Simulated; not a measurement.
**GaNHO (doublet): geometry optimisation**

Aim: relax a generated start of GaNHO (doublet) and see which bonds hold.

Method: UKS PBE0/def2-TZVP; program: unnamed code, Gaussian basis.

**1. The starting structure**

4 atoms, charge 0, spin multiplicity 2.

Atoms are counted from 1 here; the program's logs count them from 0.

Bond lengths: Ga1–N2 1.855 Å, N2–O3 1.364 Å, O3–H4 0.975 Å. Angles: Ga1–N2–O3 173.6°, N2–O3–H4 109.1°.

The start was built by rule and, where that kept it together, relaxed with GFN2-xTB. Sticks and bond lists go by distance. No spin-orbit coupling is included. 

**2. Relaxation**

Input file in.yaml:

```yaml
crystal:
  periodic: [false, false, false]
  atoms:
    - {symbol: Ga, position_ang: [-2.174066, -0.143735, -0.002081]}
    - {symbol: N, position_ang: [-0.318691, -0.144044, 0.001501]}
    - {symbol: O, position_ang: [1.036840, -0.296032, -0.001702]}
    - {symbol: H, position_ang: [1.455917, 0.583810, 0.002282]}
basis:
  gaussian: {orbitals: def2-TZVP}
magnetization: {spin_polarized: true, initial_magnetization: 1}
hamiltonian: {xc: pbe0}
relax: {f_tol: 0.004, max_steps: 80}
```

Started as:

```console
$ dft run in.yaml --threads 1 --pin off --events-out ev --progress --plain --max-ram 2176MiB
```

Output:

```text
Functional definition: PBE0
  name "PBE0"
  cite "Adamo & Barone, J. Chem. Phys. 110, 6158 (1999) doi:10.1063/1.478522"
  cite "Perdew, Burke & Ernzerhof, Phys. Rev. Lett. 77, 3865 (1996) doi:10.1103/PhysRevLett.77.3865"
  parent pbe
  parameter a = 0.25
  parameter kappa = 0.804
  parameter beta = 0.06672455060314922
  exchange = (1 - a)*pbe_x(kappa = kappa, mu = beta*pi^2/3) + a*exact_x
  correlation = pbe_c(beta = beta)
763 factors; their error is unknown
mean field evaluation 1: about -55902.0407 eV, gradient 5.3e1 eV
mean field evaluation 2: about -55749.0842 eV, gradient 1.5e2 eV
mean field evaluation 4: about -55917.4252 eV, gradient 1.9e1 eV
mean field evaluation 8: about -55918.7817 eV, gradient 3.3e-1 eV
mean field evaluation 16: about -55918.9801 eV, gradient 4.2e-3 eV
mean field evaluation 32: about -55918.8525 eV, gradient 1.1e0 eV
mean field -55918.98006327 eV, -2054.9846140792 hartree, gradient 3.0e-5 eV, S^2 0.757288; 2 other end points of the search recorded, 0 dependent functions left out
the calculation of the forces begins
reference -55918.98008689 eV, -2054.9846149473 hartree; 24, 23 occupied and 92, 93 virtual orbitals, 763 factors
relax step   1: F+E_penalty+E_count = -55918.98006327 eV  Δ(F+E_penalty+E_count) = +0.000e0 eV  max|allowed force component| = 2.209e0 eV/Å  Δτ_max = 0.0000 Å  (71 SCF iters, accepted)
these checks for a lower state are left out or cut short: starts, cluster_reference, orbital_swaps, neighbouring_geometries, increment
763 factors; their error is unknown
mean field -55919.02562326 eV, -2054.9862883778 hartree, gradient 2.0e-5 eV, S^2 0.757121; 0 other end points of the search recorded, 0 dependent functions left out
the calculation of the forces begins
reference -55919.02564679 eV, -2054.9862892427 hartree; 24, 23 occupied and 92, 93 virtual orbitals, 763 factors
relax step   2: F+E_penalty+E_count = -55919.02562326 eV  Δ(F+E_penalty+E_count) = -4.556e-2 eV  max|allowed force component| = 1.000e0 eV/Å  Δτ_max = 0.0222 Å  (43 SCF iters, accepted)
these checks for a lower state are left out or cut short: starts, cluster_reference, orbital_swaps, neighbouring_geometries, increment
763 factors; their error is unknown
mean field -55919.03814914 eV, -2054.9867486956 hartree, gradient 2.4e-5 eV, S^2 0.756960; 0 other end points of the search recorded, 0 dependent functions left out
the calculation of the forces begins
reference -55919.03817265 eV, -2054.9867495593 hartree; 24, 23 occupied and 92, 93 virtual orbitals, 763 factors
relax step   3: F+E_penalty+E_count = -55919.03814914 eV  Δ(F+E_penalty+E_count) = -1.253e-2 eV  max|allowed force component| = 1.022e-1 eV/Å  Δτ_max = 0.0220 Å  (44 SCF iters, accepted)
these checks for a lower state are left out or cut short: starts, cluster_reference, orbital_swaps, neighbouring_geometries, increment
763 factors; their error is unknown
mean field -55919.04083202 eV, -2054.9868472895 hartree, gradient 2.0e-5 eV, S^2 0.756938; 0 other end points of the search recorded, 0 dependent functions left out
the calculation of the forces begins
reference -55919.04085557 eV, -2054.9868481548 hartree; 24, 23 occupied and 92, 93 virtual orbitals, 763 factors
relax step   4: F+E_penalty+E_count = -55919.04083202 eV  Δ(F+E_penalty+E_count) = -2.683e-3 eV  max|allowed force component| = 1.369e-1 eV/Å  Δτ_max = 0.0143 Å  (42 SCF iters, accepted)
these checks for a lower state are left out or cut short: starts, cluster_reference, orbital_swaps, neighbouring_geometries, increment
763 factors; their error is unknown
mean field evaluation 64: about -55919.0627 eV, gradient 2.6e-5 eV
mean field -55919.06268190 eV, -2054.9876502579 hartree, gradient 2.6e-5 eV, S^2 0.756820; 0 other end points of the search recorded, 0 dependent functions left out
the calculation of the forces begins
reference -55919.06270610 eV, -2054.9876511471 hartree; 24, 23 occupied and 92, 93 virtual orbitals, 763 factors
relax step   5: F+E_penalty+E_count = -55919.06268190 eV  Δ(F+E_penalty+E_count) = -2.185e-2 eV  max|allowed force component| = 6.821e-1 eV/Å  Δτ_max = 0.1964 Å  (47 SCF iters, accepted)
these checks for a lower state are left out or cut short: starts, cluster_reference, orbital_swaps, neighbouring_geometries, increment
763 factors; their error is unknown
mean field -55919.09010709 eV, -2054.9886581148 hartree, gradient 6.5e-6 eV, S^2 0.756320; 0 other end points of the search recorded, 0 dependent functions left out
the calculation of the forces begins
reference -55919.09013103 eV, -2054.9886589946 hartree; 24, 23 occupied and 92, 93 virtual orbitals, 763 factors
relax step   6: F+E_penalty+E_count = -55919.09010709 eV  Δ(F+E_penalty+E_count) = -2.743e-2 eV  max|allowed force component| = 4.038e-1 eV/Å  Δτ_max = 0.0805 Å  (45 SCF iters, accepted)
these checks for a lower state are left out or cut short: starts, cluster_reference, orbital_swaps, neighbouring_geometries, increment
763 factors; their error is unknown
mean field -55919.10919875 eV, -2054.9893597206 hartree, gradient 2.0e-5 eV, S^2 0.756024; 0 other end points of the search recorded, 0 dependent functions left out
the calculation of the forces begins
reference -55919.10922242 eV, -2054.9893605905 hartree; 24, 23 occupied and 92, 93 virtual orbitals, 763 factors
relax step   7: F+E_penalty+E_count = -55919.10919875 eV  Δ(F+E_penalty+E_count) = -1.909e-2 eV  max|allowed force component| = 1.234e-1 eV/Å  Δτ_max = 0.1315 Å  (50 SCF iters, accepted)
these checks for a lower state are left out or cut short: starts, cluster_reference, orbital_swaps, neighbouring_geometries, increment
763 factors; their error is unknown
mean field -55919.11225201 eV, -2054.9894719256 hartree, gradient 5.0e-6 eV, S^2 0.755839; 0 other end points of the search recorded, 0 dependent functions left out
the calculation of the forces begins
reference -55919.11227547 eV, -2054.9894727878 hartree; 24, 23 occupied and 92, 93 virtual orbitals, 763 factors
relax step   8: F+E_penalty+E_count = -55919.11225201 eV  Δ(F+E_penalty+E_count) = -3.053e-3 eV  max|allowed force component| = 4.000e-2 eV/Å  Δτ_max = 0.0501 Å  (48 SCF iters, accepted)
these checks for a lower state are left out or cut short: starts, cluster_reference, orbital_swaps, neighbouring_geometries, increment
763 factors; their error is unknown
mean field evaluation 96: about -55918.9160 eV, gradient 6.4e-3 eV
mean field -55919.11236850 eV, -2054.9894762066 hartree, gradient 2.5e-5 eV, S^2 0.755807; 0 other end points of the search recorded, 0 dependent functions left out
the calculation of the forces begins
reference -55919.11239189 eV, -2054.9894770663 hartree; 24, 23 occupied and 92, 93 virtual orbitals, 763 factors
relax step   9: F+E_penalty+E_count = -55919.11236850 eV  Δ(F+E_penalty+E_count) = -1.165e-4 eV  max|allowed force component| = 4.643e-2 eV/Å  Δτ_max = 0.0138 Å  (42 SCF iters, accepted)
these checks for a lower state are left out or cut short: starts, cluster_reference, orbital_swaps, neighbouring_geometries, increment
763 factors; their error is unknown
mean field -55919.11240822 eV, -2054.9894776665 hartree, gradient 2.1e-5 eV, S^2 0.755796; 0 other end points of the search recorded, 0 dependent functions left out
the calculation of the forces begins
reference -55919.11243162 eV, -2054.9894785262 hartree; 24, 23 occupied and 92, 93 virtual orbitals, 763 factors
relax step  10: F+E_penalty+E_count = -55919.11240822 eV  Δ(F+E_penalty+E_count) = -3.973e-5 eV  max|allowed force component| = 8.464e-3 eV/Å  Δτ_max = 0.0020 Å  (45 SCF iters, accepted)
these checks for a lower state are left out or cut short: starts, cluster_reference, orbital_swaps, neighbouring_geometries, increment
763 factors; their error is unknown
mean field -55919.11240980 eV, -2054.9894777245 hartree, gradient 2.1e-5 eV, S^2 0.755798; 0 other end points of the search recorded, 0 dependent functions left out
the calculation of the forces begins
reference -55919.11243319 eV, -2054.9894785841 hartree; 24, 23 occupied and 92, 93 virtual orbitals, 763 factors
relax step  11: F+E_penalty+E_count = -55919.11240980 eV  Δ(F+E_penalty+E_count) = -1.577e-6 eV  max|allowed force component| = 1.793e-3 eV/Å  Δτ_max = 0.0005 Å  (45 SCF iters, accepted)
763 factors; their error is unknown
mean field evaluation 128: about -55918.1267 eV, gradient 2.2e0 eV
mean field -55919.11240980 eV, -2054.9894777245 hartree, gradient 2.1e-5 eV, S^2 0.755798; 3 other end points of the search recorded, 0 dependent functions left out
the calculation of the forces begins
reference -55919.11243319 eV, -2054.9894785841 hartree; 24, 23 occupied and 92, 93 virtual orbitals, 763 factors
Total energy: -55919.11243319 eV, -2054.9894785841 hartree
Atom 0 at    -2.080028    -0.413013    -0.002051 Å, force     0.000120     0.000014    -0.000000 eV/Å
Atom 1 at    -0.311632     0.369269     0.000609 Å, force     0.000786    -0.001100    -0.000001 eV/Å
Atom 2 at     0.844152    -0.311168    -0.000213 Å, force    -0.001793     0.001249     0.000002 eV/Å
Atom 3 at     1.547509     0.354911     0.001655 Å, force     0.000886    -0.000164    -0.000000 eV/Å
Dipole moment:     0.170767    -0.034075     0.000029 e Å
```

It took 79 s on 1 thread of Arm Neoverse V2, shared host; peak memory 0.27 GiB.

Step by step:

| step | energy from step 1 (eV) | largest force component (eV/Å) |
| --- | --- | --- |
| 1 | 0.0000 | 2.2094 |
| 2 | -0.0456 | 1.0003 |
| 3 | -0.0581 | 0.1022 |
| 4 | -0.0608 | 0.1369 |
| 5 | -0.0826 | 0.6821 |
| 6 | -0.1100 | 0.4038 |
| 7 | -0.1291 | 0.1234 |
| 8 | -0.1322 | 0.0400 |
| 9 | -0.1323 | 0.0464 |
| 10 | -0.1323 | 0.0085 |
| 11 | -0.1323 | 0.0018 |

Bond lengths before and after, largest changes first:

| bond | before (Å) | after (Å) | change (Å) |
| --- | --- | --- | --- |
| Ga1–N2 | 1.855 | 1.934 | +0.078 |
| N2–O3 | 1.364 | 1.341 | -0.023 |
| O3–H4 | 0.975 | 0.969 | -0.006 |

Mulliken charges at the end point, from the report:

| atom | value (e) |
| --- | --- |
| Ga1 | 0.25 |
| N2 | -0.31 |
| O3 | -0.28 |
| H4 | 0.33 |

At the end: Bond lengths: Ga1–N2 1.934 Å, N2–O3 1.341 Å, O3–H4 0.969 Å. Angles: Ga1–N2–O3 125.7°, N2–O3–H4 106.1°.

**3. Summary of results**

| quantity | value |
| --- | --- |
| steps | 11 |
| energy gained | 0.132 eV |
| shift from the start (rms) | 0.333 Å |
| total energy | -55919.1124 eV |
| dipole moment | 0.84 D |
| ⟨S²⟩ | 0.756 |

The bonds of the start are those of the end. Ga1–N2 went from 1.855 to 1.934 Å. No vibrations were run, so this is a stationary point, not a proven minimum, and this spin need not be the ground state's.
